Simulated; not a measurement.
# GaLiH (quartet): PBE, r2SCAN, PBE0, B3LYP, r2SCAN0 over a scan of the angle Li2–Ga1–H3, cc-pVDZ, part 2 of 3

Gaussian basis; cc-pVDZ, all electrons in the functionals.

### 16 PBE0, 69.0°

Input file in.yaml:

```yaml
crystal:
  periodic: [false, false, false]
  atoms:
    - {symbol: Ga, position_ang: [-0.189601, 0.000000, 0.107302]}
    - {symbol: Li, position_ang: [1.744788, 0.000000, -1.222167]}
    - {symbol: H, position_ang: [1.100239, 0.000000, 0.993784]}
basis:
  gaussian: {orbitals: cc-pVDZ}
magnetization: {spin_polarized: true, initial_magnetization: 3}
hamiltonian: {xc: {name: PBE0}}
output: {forces: true, orbitals: {seedname: orbitals}}
```

Command:

```console
$ dft run in.yaml --threads 1 --pin off --events-out ev --progress --plain --max-ram 2393MiB
```

What it wrote:

```text
Functional definition: PBE0
  name "PBE0"
  cite "Adamo & Barone, J. Chem. Phys. 110, 6158 (1999) doi:10.1063/1.478522"
  cite "Perdew, Burke & Ernzerhof, Phys. Rev. Lett. 77, 3865 (1996) doi:10.1103/PhysRevLett.77.3865"
  parent pbe
  parameter a = 0.25
  parameter kappa = 0.804
  parameter beta = 0.06672455060314922
  exchange = (1 - a)*pbe_x(kappa = kappa, mu = beta*pi^2/3) + a*exact_x
  correlation = pbe_c(beta = beta)
496 factors; integrals over basis functions are off by at most 8.3e-4 eV
mean field evaluation 1: about -52587.0236 eV, gradient 5.6e0 eV
mean field evaluation 2: about -52587.3231 eV, gradient 2.7e0 eV
mean field evaluation 4: about -52587.4120 eV, gradient 7.1e-1 eV
mean field evaluation 8: about -52587.4509 eV, gradient 9.7e-2 eV
mean field evaluation 16: about -52587.4512 eV, gradient 1.1e-4 eV
mean field -52587.45120681 eV, -1932.5531867955 hartree, gradient 2.3e-5 eV, S^2 3.752211; 1 other end points of the search recorded, 0 dependent functions left out
the calculation of the forces begins
reference -52587.45124392 eV, -1932.5531881594 hartree; 19, 16 occupied and 27, 30 virtual orbitals, 496 factors
Total energy: -52587.45124392 eV, -1932.5531881594 hartree
Atom 0 at    -0.189601     0.000000     0.107302 Å, force    -1.138132     0.000000     0.058375 eV/Å
Atom 1 at     1.744788     0.000000    -1.222167 Å, force     0.557584     0.000000    -0.234820 eV/Å
Atom 2 at     1.100239     0.000000     0.993784 Å, force     0.580547    -0.000000     0.176445 eV/Å
Dipole moment:     0.771726     0.000000    -0.495664 e Å
```

Wall time 2 s (1 thread of Intel Xeon at 2.60GHz, shared host).

From the report: ⟨S²⟩ of the determinant 3.752 (pure quartet: 3.75).

Orbitals, density, ELF and potential are computed afterwards from the orbital file.

Frontier orbitals at PBE0/cc-pVDZ (alpha spin), with the share of their density that lies nearest to each atom:

```tsv
orbital	energy (eV)	lies on
HOMO-1	-4.56	Ga1 54 %; Li2 36 %; H3 10 %
HOMO	-3.92	Ga1 62 %; Li2 23 %; H3 15 %
LUMO	-1.48	Li2 81 %; Ga1 12 %; H3 6 %
```

ELF in a plane through or near 3 of the atoms.

Values, 10 rows by 14 columns:
```
0.00 0.01 0.01 0.01 0.02 0.01 0.01 0.00 0.01 0.00 0.00 0.00 0.00 0.00
0.00 0.00 0.06 0.23 0.35 0.29 0.17 0.10 0.12 0.13 0.06 0.01 0.00 0.00
0.00 0.05 0.38 0.75 0.61 0.31 0.24 0.40 0.54 0.49 0.31 0.09 0.01 0.00
0.00 0.14 0.62 0.74 0.28 0.45 0.58 0.28 0.70 0.34 0.15 0.13 0.03 0.00
0.00 0.13 0.53 0.63 0.22 0.69 0.62 0.26 0.17 0.25 0.13 0.01 0.02 0.00
0.00 0.04 0.21 0.38 0.38 0.40 0.40 0.47 0.09 1.00 0.97 0.00 0.01 0.00
0.00 0.00 0.03 0.14 0.77 0.99 1.00 0.80 0.11 0.02 0.00 0.00 0.00 0.00
0.00 0.00 0.00 0.04 0.56 0.97 0.98 0.58 0.12 0.02 0.00 0.00 0.00 0.00
0.00 0.00 0.00 0.00 0.03 0.22 0.25 0.08 0.02 0.00 0.00 0.00 0.00 0.00
0.00 0.00 0.00 0.00 0.00 0.00 0.00 0.00 0.00 0.00 0.00 0.00 0.00 0.00
```
The map spans 8.1 Å across and 6.8 Å up, centred on the molecule. Atoms in the plane (x, y in Å): Ga1 (-0.8, 0.8), Li2 (1.5, 0.0), H3 (-0.7, -0.8).

log10 of the density (e/Å³) in the same plane.

Values, 10 rows by 14 columns:
```
-3.1 -3.0 -3.0 -3.0 -2.8 -2.7 -2.7 -2.8 -2.9 -3.1 -3.3 -3.6 -3.7 -3.6
-3.3 -3.1 -2.7 -2.2 -1.9 -1.7 -1.8 -2.0 -2.1 -2.3 -2.6 -2.9 -3.4 -3.5
-3.3 -2.7 -2.1 -1.6 -1.1 -0.8 -0.8 -1.1 -1.5 -1.8 -2.1 -2.5 -3.0 -3.5
-3.1 -2.5 -1.9 -1.2 -0.5  0.9  0.9 -0.5 -1.0 -1.4 -1.8 -2.2 -2.7 -3.3
-3.1 -2.5 -1.8 -1.2 -0.4  1.3  1.6 -0.4 -0.9 -0.4 -1.2 -2.2 -2.7 -3.2
-3.3 -2.7 -2.1 -1.5 -0.8 -0.3 -0.2 -0.7 -0.7  0.9 -0.5 -2.3 -2.8 -3.3
-3.7 -3.1 -2.5 -1.9 -1.1 -0.3  0.0 -0.9 -1.5 -1.6 -2.2 -2.8 -3.1 -3.6
-3.9 -3.6 -3.1 -2.5 -1.8 -1.2 -1.1 -1.6 -2.0 -2.4 -2.8 -3.2 -3.5 -4.0
-4.0 -4.0 -3.8 -3.3 -2.8 -2.4 -2.3 -2.5 -2.7 -3.0 -3.4 -3.7 -3.9 -3.9
-4.0 -4.0 -4.0 -4.0 -3.8 -3.5 -3.4 -3.4 -3.6 -3.8 -3.9 -3.9 -3.9 -3.9
```
The map spans 8.1 Å across and 6.8 Å up, centred on the molecule. Atoms in the plane (x, y in Å): Ga1 (-0.8, 0.8), Li2 (1.5, 0.0), H3 (-0.7, -0.8).

On the surface of density 0.002 e/bohr³ the electrostatic potential runs from -0.87 V near Ga1 to 8.31 V near Li2.

The spin density lies nearest to Ga1 61 %; Li2 22 %; H3 18 %.

### 17 PBE0, 88.5°

Input file in.yaml:

```yaml
crystal:
  periodic: [false, false, false]
  atoms:
    - {symbol: Ga, position_ang: [-0.164795, 0.000000, 0.132191]}
    - {symbol: Li, position_ang: [1.516509, 0.000000, -1.505662]}
    - {symbol: H, position_ang: [0.956290, 0.000000, 1.224303]}
basis:
  gaussian: {orbitals: cc-pVDZ}
magnetization: {spin_polarized: true, initial_magnetization: 3}
hamiltonian: {xc: {name: PBE0}}
output: {orbitals: {seedname: orbitals}}
```

The command is unchanged.

What it wrote (excerpt; [...] marks lines left out):

```text
Functional definition: PBE0
  name "PBE0"
  cite "Adamo & Barone, J. Chem. Phys. 110, 6158 (1999) doi:10.1063/1.478522"
  cite "Perdew, Burke & Ernzerhof, Phys. Rev. Lett. 77, 3865 (1996) doi:10.1103/PhysRevLett.77.3865"
  parent pbe
[...]
496 factors; integrals over basis functions are off by at most 8.6e-4 eV
[...]
mean field -52587.34952494 eV, -1932.5494500559 hartree, gradient 2.7e-5 eV, S^2 3.752587; 1 other end points of the search recorded, 0 dependent functions left out
reference -52587.34956238 eV, -1932.5494514315 hartree; 19, 16 occupied and 27, 30 virtual orbitals, 496 factors
Total energy: -52587.34956238 eV, -1932.5494514315 hartree
```

Wall time 1.8 s (1 thread of Intel Xeon at 2.60GHz, shared host).

From the report: ⟨S²⟩ of the determinant 3.753 (pure quartet: 3.75).

### 18 PBE0, 105.1°

Input file in.yaml:

```yaml
crystal:
  periodic: [false, false, false]
  atoms:
    - {symbol: Ga, position_ang: [-0.139894, 0.000000, 0.150396]}
    - {symbol: Li, position_ang: [1.287365, 0.000000, -1.713010]}
    - {symbol: H, position_ang: [0.811794, 0.000000, 1.392904]}
basis:
  gaussian: {orbitals: cc-pVDZ}
magnetization: {spin_polarized: true, initial_magnetization: 3}
hamiltonian: {xc: {name: PBE0}}
output: {orbitals: {seedname: orbitals}}
```

The command is unchanged.

What it wrote (excerpt; [...] marks lines left out):

```text
Functional definition: PBE0
  name "PBE0"
  cite "Adamo & Barone, J. Chem. Phys. 110, 6158 (1999) doi:10.1063/1.478522"
  cite "Perdew, Burke & Ernzerhof, Phys. Rev. Lett. 77, 3865 (1996) doi:10.1103/PhysRevLett.77.3865"
  parent pbe
[...]
496 factors; integrals over basis functions are off by at most 8.6e-4 eV
[...]
mean field -52587.26514762 eV, -1932.5463492466 hartree, gradient 3.1e-5 eV, S^2 3.752763; 1 other end points of the search recorded, 0 dependent functions left out
reference -52587.26518506 eV, -1932.5463506223 hartree; 19, 16 occupied and 27, 30 virtual orbitals, 496 factors
Total energy: -52587.26518506 eV, -1932.5463506223 hartree
```

Run time: 1.8 s. Hardware: 1 thread of Intel Xeon at 2.60GHz, shared host.

From the report: ⟨S²⟩ of the determinant 3.753 (pure quartet: 3.75).

### 19 PBE0, 123.6°

Input file in.yaml:

```yaml
crystal:
  periodic: [false, false, false]
  atoms:
    - {symbol: Ga, position_ang: [-0.108716, 0.000000, 0.166957]}
    - {symbol: Li, position_ang: [1.000455, 0.000000, -1.901639]}
    - {symbol: H, position_ang: [0.630873, 0.000000, 1.546285]}
basis:
  gaussian: {orbitals: cc-pVDZ}
magnetization: {spin_polarized: true, initial_magnetization: 3}
hamiltonian: {xc: {name: PBE0}}
output: {orbitals: {seedname: orbitals}}
```

The command is unchanged.

What it wrote (excerpt; [...] marks lines left out):

```text
Functional definition: PBE0
  name "PBE0"
  cite "Adamo & Barone, J. Chem. Phys. 110, 6158 (1999) doi:10.1063/1.478522"
  cite "Perdew, Burke & Ernzerhof, Phys. Rev. Lett. 77, 3865 (1996) doi:10.1103/PhysRevLett.77.3865"
  parent pbe
[...]
496 factors; integrals over basis functions are off by at most 8.9e-4 eV
[...]
mean field -52587.16982146 eV, -1932.5428460746 hartree, gradient 2.8e-5 eV, S^2 3.752785; 1 other end points of the search recorded, 0 dependent functions left out
reference -52587.16985927 eV, -1932.5428474642 hartree; 19, 16 occupied and 27, 30 virtual orbitals, 496 factors
Total energy: -52587.16985927 eV, -1932.5428474642 hartree
```

Run time: 1.8 s. Hardware: 1 thread of Intel Xeon at 2.60GHz, shared host.

From the report: ⟨S²⟩ of the determinant 3.753 (pure quartet: 3.75).

### 20 PBE0, 142.5°

Input file in.yaml:

```yaml
crystal:
  periodic: [false, false, false]
  atoms:
    - {symbol: Ga, position_ang: [-0.073951, 0.000000, 0.179389]}
    - {symbol: Li, position_ang: [0.680531, 0.000000, -2.043245]}
    - {symbol: H, position_ang: [0.429134, 0.000000, 1.661429]}
basis:
  gaussian: {orbitals: cc-pVDZ}
magnetization: {spin_polarized: true, initial_magnetization: 3}
hamiltonian: {xc: {name: PBE0}}
output: {forces: true, orbitals: {seedname: orbitals}}
```

The command is unchanged.

What it wrote:

```text
Functional definition: PBE0
  name "PBE0"
  cite "Adamo & Barone, J. Chem. Phys. 110, 6158 (1999) doi:10.1063/1.478522"
  cite "Perdew, Burke & Ernzerhof, Phys. Rev. Lett. 77, 3865 (1996) doi:10.1103/PhysRevLett.77.3865"
  parent pbe
  parameter a = 0.25
  parameter kappa = 0.804
  parameter beta = 0.06672455060314922
  exchange = (1 - a)*pbe_x(kappa = kappa, mu = beta*pi^2/3) + a*exact_x
  correlation = pbe_c(beta = beta)
496 factors; integrals over basis functions are off by at most 9.3e-4 eV
mean field evaluation 1: about -52586.6141 eV, gradient 4.8e0 eV
mean field evaluation 2: about -52586.8920 eV, gradient 3.2e0 eV
mean field evaluation 4: about -52587.0291 eV, gradient 9.1e-1 eV
mean field evaluation 8: about -52587.0782 eV, gradient 1.5e-1 eV
mean field evaluation 16: about -52587.0787 eV, gradient 1.5e-4 eV
mean field -52587.07873163 eV, -1932.5394985850 hartree, gradient 4.1e-5 eV, S^2 3.752640; 3 other end points of the search recorded, 0 dependent functions left out
the calculation of the forces begins
reference -52587.07877113 eV, -1932.5395000370 hartree; 19, 16 occupied and 27, 30 virtual orbitals, 496 factors
Total energy: -52587.07877113 eV, -1932.5395000370 hartree
Atom 0 at    -0.073951     0.000000     0.179389 Å, force    -0.466222    -0.000000     0.281890 eV/Å
Atom 1 at     0.680531     0.000000    -2.043245 Å, force     0.252912     0.000000    -0.414446 eV/Å
Atom 2 at     0.429134     0.000000     1.661429 Å, force     0.213310     0.000000     0.132556 eV/Å
Dipole moment:     0.114584    -0.000000    -0.953449 e Å
```

Wall time 2.3 s (1 thread of Intel Xeon at 2.60GHz, shared host).

From the report: ⟨S²⟩ of the determinant 3.753 (pure quartet: 3.75).

### 21 PBE0, 158.0°

Input file in.yaml:

```yaml
crystal:
  periodic: [false, false, false]
  atoms:
    - {symbol: Ga, position_ang: [-0.248834, 0.000000, 0.255910]}
    - {symbol: Li, position_ang: [0.199033, 0.000000, -2.048165]}
    - {symbol: H, position_ang: [0.049801, 0.000000, 1.792255]}
basis:
  gaussian: {orbitals: cc-pVDZ}
magnetization: {spin_polarized: true, initial_magnetization: 3}
hamiltonian: {xc: {name: PBE0}}
output: {forces: true, orbitals: {seedname: orbitals}}
```

Same command.

What it wrote:

```text
Functional definition: PBE0
  name "PBE0"
  cite "Adamo & Barone, J. Chem. Phys. 110, 6158 (1999) doi:10.1063/1.478522"
  cite "Perdew, Burke & Ernzerhof, Phys. Rev. Lett. 77, 3865 (1996) doi:10.1103/PhysRevLett.77.3865"
  parent pbe
  parameter a = 0.25
  parameter kappa = 0.804
  parameter beta = 0.06672455060314922
  exchange = (1 - a)*pbe_x(kappa = kappa, mu = beta*pi^2/3) + a*exact_x
  correlation = pbe_c(beta = beta)
496 factors; integrals over basis functions are off by at most 9.6e-4 eV
mean field evaluation 1: about -52586.5331 eV, gradient 4.8e0 eV
mean field evaluation 2: about -52586.8268 eV, gradient 3.3e0 eV
mean field evaluation 4: about -52586.9691 eV, gradient 9.2e-1 eV
mean field evaluation 8: about -52587.0210 eV, gradient 5.3e-2 eV
mean field evaluation 16: about -52587.0213 eV, gradient 4.3e-4 eV
mean field -52587.02132023 eV, -1932.5373887553 hartree, gradient 4.2e-5 eV, S^2 3.752454; 3 other end points of the search recorded, 0 dependent functions left out
the calculation of the forces begins
reference -52587.02136118 eV, -1932.5373902599 hartree; 19, 16 occupied and 27, 30 virtual orbitals, 496 factors
Total energy: -52587.02136118 eV, -1932.5373902599 hartree
Atom 0 at    -0.248834     0.000000     0.255910 Å, force    -0.243629    -0.000000     0.136159 eV/Å
Atom 1 at     0.199033     0.000000    -2.048165 Å, force     0.116847     0.000000    -0.226458 eV/Å
Atom 2 at     0.049801     0.000000     1.792255 Å, force     0.126782    -0.000000     0.090299 eV/Å
Dipole moment:     0.019620     0.000000    -0.958448 e Å
```

Wall time 2.5 s (1 thread of Intel Xeon at 2.60GHz, shared host).

From the report: ⟨S²⟩ of the determinant 3.752 (pure quartet: 3.75).

Orbitals, density, ELF and potential are computed afterwards from the orbital file.

Frontier orbitals at PBE0/cc-pVDZ (alpha spin), with the share of their density that lies nearest to each atom:

```tsv
orbital	energy (eV)	lies on
HOMO	-3.99	Ga1 64 %; Li2 27 %; H3 9 %
LUMO	-1.74	Li2 91 %; Ga1 7 %
```

ELF in a plane through or near 3 of the atoms.

Values, 10 rows by 14 columns:
```
0.00 0.00 0.00 0.03 0.14 0.22 0.20 0.09 0.02 0.00 0.00 0.00 0.00 0.00
0.00 0.00 0.01 0.17 0.48 0.61 0.57 0.31 0.08 0.02 0.01 0.00 0.00 0.00
0.00 0.00 0.04 0.25 0.55 0.72 0.73 0.50 0.22 0.20 0.20 0.04 0.00 0.00
0.00 0.00 0.02 0.01 0.04 0.63 0.67 0.36 0.40 0.91 0.95 0.52 0.01 0.00
0.00 0.00 0.00 0.43 0.86 0.21 0.30 0.23 0.23 1.00 1.00 0.91 0.03 0.00
0.00 0.00 0.00 0.93 1.00 0.15 0.18 0.50 0.27 0.98 1.00 0.91 0.02 0.00
0.00 0.00 0.00 0.00 0.01 0.37 0.23 0.48 0.18 0.76 0.91 0.39 0.00 0.00
0.00 0.00 0.00 0.01 0.10 0.51 0.54 0.32 0.36 0.37 0.17 0.02 0.00 0.00
0.00 0.00 0.00 0.01 0.11 0.42 0.66 0.71 0.59 0.24 0.05 0.00 0.00 0.00
0.00 0.00 0.00 0.00 0.06 0.22 0.39 0.51 0.39 0.13 0.02 0.00 0.00 0.00
```
The map spans 9.3 Å across and 5.7 Å up, centred on the molecule. Atoms in the plane (x, y in Å): Ga1 (0.3, -0.2), Li2 (-2.1, 0.1), H3 (1.8, 0.1).

On the surface of density 0.002 e/bohr³ the electrostatic potential runs from -0.85 V near Ga1 to 9.08 V near Li2.

The spin density lies nearest to Ga1 59 %; Li2 26 %; H3 15 %.

### 22 PBE0, 180.0°

Input file in.yaml:

```yaml
crystal:
  periodic: [false, false, false]
  atoms:
    - {symbol: Ga, position_ang: [0.000000, 0.000000, 0.260700]}
    - {symbol: Li, position_ang: [0.000000, 0.000000, -2.086500]}
    - {symbol: H, position_ang: [0.000000, 0.000000, 1.825800]}
basis:
  gaussian: {orbitals: cc-pVDZ}
magnetization: {spin_polarized: true, initial_magnetization: 3}
hamiltonian: {xc: {name: PBE0}}
output: {orbitals: {seedname: orbitals}}
```

Same command.

What it wrote (excerpt; [...] marks lines left out):

```text
Functional definition: PBE0
  name "PBE0"
  cite "Adamo & Barone, J. Chem. Phys. 110, 6158 (1999) doi:10.1063/1.478522"
  cite "Perdew, Burke & Ernzerhof, Phys. Rev. Lett. 77, 3865 (1996) doi:10.1103/PhysRevLett.77.3865"
  parent pbe
[...]
496 factors; integrals over basis functions are off by at most 1.0e-3 eV
[...]
mean field -52586.98816704 eV, -1932.5361703977 hartree, gradient 2.7e-5 eV, S^2 3.752302; 1 other end points of the search recorded, 0 dependent functions left out
reference -52586.98820898 eV, -1932.5361719393 hartree; 19, 16 occupied and 27, 30 virtual orbitals, 496 factors
Total energy: -52586.98820898 eV, -1932.5361719393 hartree
```

It took 1.8 s on 1 thread of Intel Xeon at 2.60GHz, shared host.

From the report: ⟨S²⟩ of the determinant 3.752 (pure quartet: 3.75).

### 23 B3LYP, 69.0°

Input file in.yaml:

```yaml
crystal:
  periodic: [false, false, false]
  atoms:
    - {symbol: Ga, position_ang: [-0.189601, 0.000000, 0.107302]}
    - {symbol: Li, position_ang: [1.744788, 0.000000, -1.222167]}
    - {symbol: H, position_ang: [1.100239, 0.000000, 0.993784]}
basis:
  gaussian: {orbitals: cc-pVDZ}
magnetization: {spin_polarized: true, initial_magnetization: 3}
hamiltonian: {xc: {name: B3LYP}}
```

Launched as before.

What it wrote (excerpt; [...] marks lines left out):

```text
Functional definition: B3LYP
  name "B3LYP"
  cite "Stephens, Devlin, Chabalowski & Frisch, J. Phys. Chem. 98, 11623 (1994) doi:10.1021/j100096a001"
  cite "Becke, Phys. Rev. A 38, 3098 (1988) doi:10.1103/PhysRevA.38.3098"
  cite "Lee, Yang & Parr, Phys. Rev. B 37, 785 (1988) doi:10.1103/PhysRevB.37.785"
  cite "Vosko, Wilk & Nusair, Can. J. Phys. 58, 1200 (1980) doi:10.1139/p80-159"
[...]
496 factors; integrals over basis functions are off by at most 8.3e-4 eV
[...]
mean field -52596.30118465 eV, -1932.8784174826 hartree, gradient 4.6e-5 eV, S^2 3.752138; 1 other end points of the search recorded, 0 dependent functions left out
reference -52596.30138830 eV, -1932.8784249666 hartree; 19, 16 occupied and 27, 30 virtual orbitals, 496 factors
Total energy: -52596.30138830 eV, -1932.8784249666 hartree
```

Wall time 1.8 s (1 thread of Intel Xeon at 2.60GHz, shared host).

From the report: ⟨S²⟩ of the determinant 3.752 (pure quartet: 3.75).

### 24 B3LYP, 88.5°

Input file in.yaml:

```yaml
crystal:
  periodic: [false, false, false]
  atoms:
    - {symbol: Ga, position_ang: [-0.164795, 0.000000, 0.132191]}
    - {symbol: Li, position_ang: [1.516509, 0.000000, -1.505662]}
    - {symbol: H, position_ang: [0.956290, 0.000000, 1.224303]}
basis:
  gaussian: {orbitals: cc-pVDZ}
magnetization: {spin_polarized: true, initial_magnetization: 3}
hamiltonian: {xc: {name: B3LYP}}
```

Same command.

What it wrote (excerpt; [...] marks lines left out):

```text
Functional definition: B3LYP
  name "B3LYP"
  cite "Stephens, Devlin, Chabalowski & Frisch, J. Phys. Chem. 98, 11623 (1994) doi:10.1021/j100096a001"
  cite "Becke, Phys. Rev. A 38, 3098 (1988) doi:10.1103/PhysRevA.38.3098"
  cite "Lee, Yang & Parr, Phys. Rev. B 37, 785 (1988) doi:10.1103/PhysRevB.37.785"
  cite "Vosko, Wilk & Nusair, Can. J. Phys. 58, 1200 (1980) doi:10.1139/p80-159"
[...]
496 factors; integrals over basis functions are off by at most 8.6e-4 eV
[...]
mean field -52596.21890705 eV, -1932.8753938365 hartree, gradient 1.8e-5 eV, S^2 3.752625; 1 other end points of the search recorded, 0 dependent functions left out
reference -52596.21911293 eV, -1932.8754014022 hartree; 19, 16 occupied and 27, 30 virtual orbitals, 496 factors
Total energy: -52596.21911293 eV, -1932.8754014022 hartree
```

Wall time 1.8 s (1 thread of Intel Xeon at 2.60GHz, shared host).

From the report: ⟨S²⟩ of the determinant 3.753 (pure quartet: 3.75).

### 25 B3LYP, 105.1°

Input file in.yaml:

```yaml
crystal:
  periodic: [false, false, false]
  atoms:
    - {symbol: Ga, position_ang: [-0.139894, 0.000000, 0.150396]}
    - {symbol: Li, position_ang: [1.287365, 0.000000, -1.713010]}
    - {symbol: H, position_ang: [0.811794, 0.000000, 1.392904]}
basis:
  gaussian: {orbitals: cc-pVDZ}
magnetization: {spin_polarized: true, initial_magnetization: 3}
hamiltonian: {xc: {name: B3LYP}}
```

Same command.

What it wrote (excerpt; [...] marks lines left out):

```text
Functional definition: B3LYP
  name "B3LYP"
  cite "Stephens, Devlin, Chabalowski & Frisch, J. Phys. Chem. 98, 11623 (1994) doi:10.1021/j100096a001"
  cite "Becke, Phys. Rev. A 38, 3098 (1988) doi:10.1103/PhysRevA.38.3098"
  cite "Lee, Yang & Parr, Phys. Rev. B 37, 785 (1988) doi:10.1103/PhysRevB.37.785"
  cite "Vosko, Wilk & Nusair, Can. J. Phys. 58, 1200 (1980) doi:10.1139/p80-159"
[...]
496 factors; integrals over basis functions are off by at most 8.6e-4 eV
[...]
mean field -52596.14421230 eV, -1932.8726488549 hartree, gradient 1.7e-5 eV, S^2 3.752881; 1 other end points of the search recorded, 0 dependent functions left out
reference -52596.14441971 eV, -1932.8726564772 hartree; 19, 16 occupied and 27, 30 virtual orbitals, 496 factors
Total energy: -52596.14441971 eV, -1932.8726564772 hartree
```

It took 1.8 s on 1 thread of Intel Xeon at 2.60GHz, shared host.

From the report: ⟨S²⟩ of the determinant 3.753 (pure quartet: 3.75).

### 26 B3LYP, 123.6°

Input file in.yaml:

```yaml
crystal:
  periodic: [false, false, false]
  atoms:
    - {symbol: Ga, position_ang: [-0.108716, 0.000000, 0.166957]}
    - {symbol: Li, position_ang: [1.000455, 0.000000, -1.901639]}
    - {symbol: H, position_ang: [0.630873, 0.000000, 1.546285]}
basis:
  gaussian: {orbitals: cc-pVDZ}
magnetization: {spin_polarized: true, initial_magnetization: 3}
hamiltonian: {xc: {name: B3LYP}}
```

Same command.

What it wrote (excerpt; [...] marks lines left out):

```text
Functional definition: B3LYP
  name "B3LYP"
  cite "Stephens, Devlin, Chabalowski & Frisch, J. Phys. Chem. 98, 11623 (1994) doi:10.1021/j100096a001"
  cite "Becke, Phys. Rev. A 38, 3098 (1988) doi:10.1103/PhysRevA.38.3098"
  cite "Lee, Yang & Parr, Phys. Rev. B 37, 785 (1988) doi:10.1103/PhysRevB.37.785"
  cite "Vosko, Wilk & Nusair, Can. J. Phys. 58, 1200 (1980) doi:10.1139/p80-159"
[...]
496 factors; integrals over basis functions are off by at most 8.9e-4 eV
[...]
mean field -52596.04982085 eV, -1932.8691800331 hartree, gradient 3.1e-5 eV, S^2 3.753041; 3 other end points of the search recorded, 0 dependent functions left out
reference -52596.05003006 eV, -1932.8691877214 hartree; 19, 16 occupied and 27, 30 virtual orbitals, 496 factors
Total energy: -52596.05003006 eV, -1932.8691877214 hartree
```

Wall time 1.9 s (1 thread of Intel Xeon at 2.60GHz, shared host).

From the report: ⟨S²⟩ of the determinant 3.753 (pure quartet: 3.75).

### 27 B3LYP, 142.5°

Input file in.yaml:

```yaml
crystal:
  periodic: [false, false, false]
  atoms:
    - {symbol: Ga, position_ang: [-0.073951, 0.000000, 0.179389]}
    - {symbol: Li, position_ang: [0.680531, 0.000000, -2.043245]}
    - {symbol: H, position_ang: [0.429134, 0.000000, 1.661429]}
basis:
  gaussian: {orbitals: cc-pVDZ}
magnetization: {spin_polarized: true, initial_magnetization: 3}
hamiltonian: {xc: {name: B3LYP}}
```

Same command.

What it wrote (excerpt; [...] marks lines left out):

```text
Functional definition: B3LYP
  name "B3LYP"
  cite "Stephens, Devlin, Chabalowski & Frisch, J. Phys. Chem. 98, 11623 (1994) doi:10.1021/j100096a001"
  cite "Becke, Phys. Rev. A 38, 3098 (1988) doi:10.1103/PhysRevA.38.3098"
  cite "Lee, Yang & Parr, Phys. Rev. B 37, 785 (1988) doi:10.1103/PhysRevB.37.785"
  cite "Vosko, Wilk & Nusair, Can. J. Phys. 58, 1200 (1980) doi:10.1139/p80-159"
[...]
496 factors; integrals over basis functions are off by at most 9.3e-4 eV
[...]
mean field -52595.95122804 eV, -1932.8655568142 hartree, gradient 2.1e-5 eV, S^2 3.753067; 6 other end points of the search recorded, 0 dependent functions left out
reference -52595.95144081 eV, -1932.8655646333 hartree; 19, 16 occupied and 27, 30 virtual orbitals, 496 factors
Total energy: -52595.95144081 eV, -1932.8655646333 hartree
```

Wall time 3.4 s (1 thread of Intel Xeon at 2.60GHz, shared host).

From the report: ⟨S²⟩ of the determinant 3.753 (pure quartet: 3.75).

(Part 2 of 3 ends here.)
